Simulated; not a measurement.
ScCu2Si2 under changes of volume

One of the cells (14.493 Å³/atom); the others are scaled copies at fixed shape and fractional positions:

```
Cu Sc Si
1.0
    -1.90151    1.90151    5.01029
     1.90151   -1.90151    5.01029
     1.90151    1.90151   -5.01029
Cu Sc Si
2 1 2
Direct
  0.75000 0.25000 0.50000
  0.25000 0.75000 0.50000
  0.00000 0.00000 0.00000
  0.38647 0.38647 0.00000
  0.61353 0.61353 0.00000
```

The cell comes from a database or a generator and needn't be the stable form of this composition.

- Program: an electronic-structure code
- Functional: PBE
- Potentials or basis: built-in PAW
- Cutoff: 420 eV (not typed: the program's choice for these potentials)
- k mesh: 10 × 10 × 10
- Occupations: fermi-dirac, width 0.05 eV
- Spin: no spin polarisation

| volume (Å³/atom) | energy over the lowest point (meV/atom) | pressure (GPa) | largest force (eV/Å) |
| --- | --- | --- | --- |
| 13.623 | 40.42 | 12.0 | 0.192 |
| 13.913 | 21.89 | 8.5 | 0.163 |
| 14.203 | 9.38 | 5.4 | 0.137 |
| 14.493 | ? | ? | ? |
| 14.783 | 0.00 | 0.0 | 0.093 |
| 15.072 | 2.09 | -2.3 | 0.075 |
| 15.362 | 8.09 | -4.3 | 0.059 |

Question: What does the run at 14.493 Å³/atom give?

Answer: Energy over the lowest point 2.27 meV/atom; pressure 2.5 GPa; largest force 0.113 eV/Å.

Worked out: A Birch-Murnaghan fit of order 3 (a polynomial in V^(-2/3)) to the other rows has its minimum at 14.78 Å³/atom with B0 = V·E''(V) = 123 GPa and B' = 4.4 at fixed shape and positions, which overstates the stiffness. It gives 2.27 meV/atom at 14.493 Å³/atom, against the run's 2.27, and -dE/dV = 2.5 GPa, against 2.5.

Energies are extrapolated to zero smearing.

Run times: 7 timed runs behind this (PBE single point; inputs of 5 atoms) took 9.1 to 16 s of wall time each (median 10 s), on 2 threads of Intel Xeon at 2.7 GHz. Launch command: `dft run input.yaml --threads 2 --pin off --max-ram 5120MiB --backend cpu --events-out ev --progress --plain --runs-dir out`. The hosts were shared, and the program was a development build.
